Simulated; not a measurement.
# TeMoWSe2S: tuning --slots

Slab: TeMoWSe2S, a slab with vacuum.

```
CELL_PARAMETERS angstrom
3.33720 0.00000 0.00000
-1.66860 2.89010 0.00000
0.00000 0.00000 37.80164
ATOMIC_POSITIONS crystal
W 0.33333 0.66667 0.65822
W 0.33333 0.66667 0.28072
Te 0.33333 0.66667 0.51931
Te 0.33333 0.66667 0.41990
Mo 0.00000 0.00000 0.46960
Mo 0.00000 0.00000 0.09437
Se 0.00000 0.00000 0.61441
Se 0.00000 0.00000 0.23690
Se 0.00000 0.00000 0.70200
Se 0.00000 0.00000 0.32456
S 0.33333 0.66667 0.13424
S 0.33333 0.66667 0.05452
```

* Program: an electronic-structure code
* Task: tuning run
* Functional: LDA
* Potentials or basis: JTH PAW
* Cutoff: 1800 eV (not typed: the program's choice for these potentials)
* k mesh: 8 × 8 × 1
* Occupations: methfessel-paxton, width 0.1 eV
* Spin: no spin polarisation

These are the settings of the first run; the series varies --slots, with any setting tied to it.

Hardware: 8 threads of Arm Neoverse N1.

```
--slots  energy less the last converged row (meV/atom)  SCF cycles  wall time (s)  peak memory (GiB)
      8                                           0.00          17             67                8.6
      4                                           0.00          17             68                5.7
      2                                           0.00          17             73                3.9
      1                                           0.00          17             82                3.2
```

Fastest here: 8 (67 s), level within noise with 4, 2; slowest of those that converged: 1 (82 s). These are single runs, one after another on one machine, so differences under about a fifth mean little.
